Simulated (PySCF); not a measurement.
# RbH: bond curves at several levels of theory

One job finds the state of RbH, follows it along the bond with each method and fits the curves.

Computed with PySCF 2.14.0. Level: Rb def2-SVP with ECP28, H def2-SVP, scalar-relativistic core potentials.

## Step 1: Set-up

Settings of the job:

```json
{
 "atoms": "Rb, H",
 "charge": "0",
 "basis": "Rb def2-SVP with ECP28, H def2-SVP",
 "Hamiltonian": "scalar-relativistic core potentials",
 "basis functions": "29",
 "electrons treated": "10",
 "masses in u": "84.9118, 1.0078",
 "levels": "PBE0, PBE, r²SCAN, B3LYP, MN15, BLYP, HF, MP2, SCS-MP2, CCSD, CCSD(T)",
 "grid": "80 radial by 434 angular points",
 "occupations": "held fixed by the projection of orbital angular momentum",
 "dissociation limit": "Rb + H, each in its ground configuration",
 "starting distance in angstrom": "2.380",
 "values of 2S to try": "0, 2"
}
```

On the command line:

```
> OMP_NUM_THREADS=1 python dia.py task.json out
```

Further steps of the session: The PBE0 curve of the state that the search chose; Other states along the same grid; PBE (GGA); r²SCAN; B3LYP; MN15; BLYP; RHF (mean field); Correlated methods on the Hartree–Fock reference.

Before running it: what results should come out? Wanted: for each run, Re; ωe; De; μ.

As calculated:

Lowest PBE0 solution found, without spin–orbit coupling: ¹Σ⁺ (singlet), closed shell. The other levels ran on it alone.

| level | Re (Å) | ωe (cm⁻¹) | De (eV) | μ (D) |
| --- | --- | --- | --- | --- |
| RHF | 2.482 | 920 | 0.70 | -9.70 |
| RHF-MP2 | 2.419 | 951 | 1.15 | n/a |
| RHF-SCS-MP2 | 2.425 | 945 | 1.27 | n/a |
| RHF-CCSD | 2.430 | 915 | 1.35 | n/a |
| RHF-CCSD(T) | 2.430 | 912 | 1.36 | n/a |
| PBE | 2.426 | 899 | 1.62 | -7.41 |
| BLYP | 2.441 | 886 | 1.73 | -7.32 |
| r²SCAN | 2.437 | 914 | 1.64 | -8.40 |
| B3LYP | 2.428 | 918 | 1.70 | -7.94 |
| PBE0 | 2.418 | 931 | 1.55 | -8.17 |
| MN15 | 2.431 | 910 | 1.73 | -8.77 |
| measured | 2.367 | 936.94 | n/a | n/a |

De is counted to Rb + H in their ground configurations. A positive dipole means Rb(−)H(+).

Measured values: Huber and Herzberg, Constants of Diatomic Molecules, 1979.

Differences from the measured constants:

```
      level  Re (mÅ)  ωe (%)
        RHF     +115    -1.8
    RHF-MP2      +52    +1.5
RHF-SCS-MP2      +58    +0.9
   RHF-CCSD      +63    -2.4
RHF-CCSD(T)      +63    -2.6
        PBE      +59    -4.0
       BLYP      +74    -5.4
     r²SCAN      +70    -2.4
      B3LYP      +61    -2.0
       PBE0      +51    -0.6
       MN15      +64    -2.8
```

Against the measured constants, the bond length is nearest at PBE0 (+51 mÅ) and farthest at RHF (+115 mÅ); the wavenumber is nearest at PBE0 (-0.6 %) and farthest at BLYP (-5.4 %). In a basis this small the correlated methods are far from their limit, so the ranking is that of method and basis together. Among the levels with a De in the table, it runs from 0.70 eV (RHF) to 1.73 eV (MN15).

T1 is 0.029 near the minimum (highest on the curve 0.036), which may point to more than one leading configuration. Spin–orbit coupling is left out.

**Sources of the measured values.**

Huber and Herzberg, Constants of Diatomic Molecules, 1979 reports, for the gas: bond length Re 2.367 Å; harmonic wavenumber ωe 936.94 cm⁻¹.
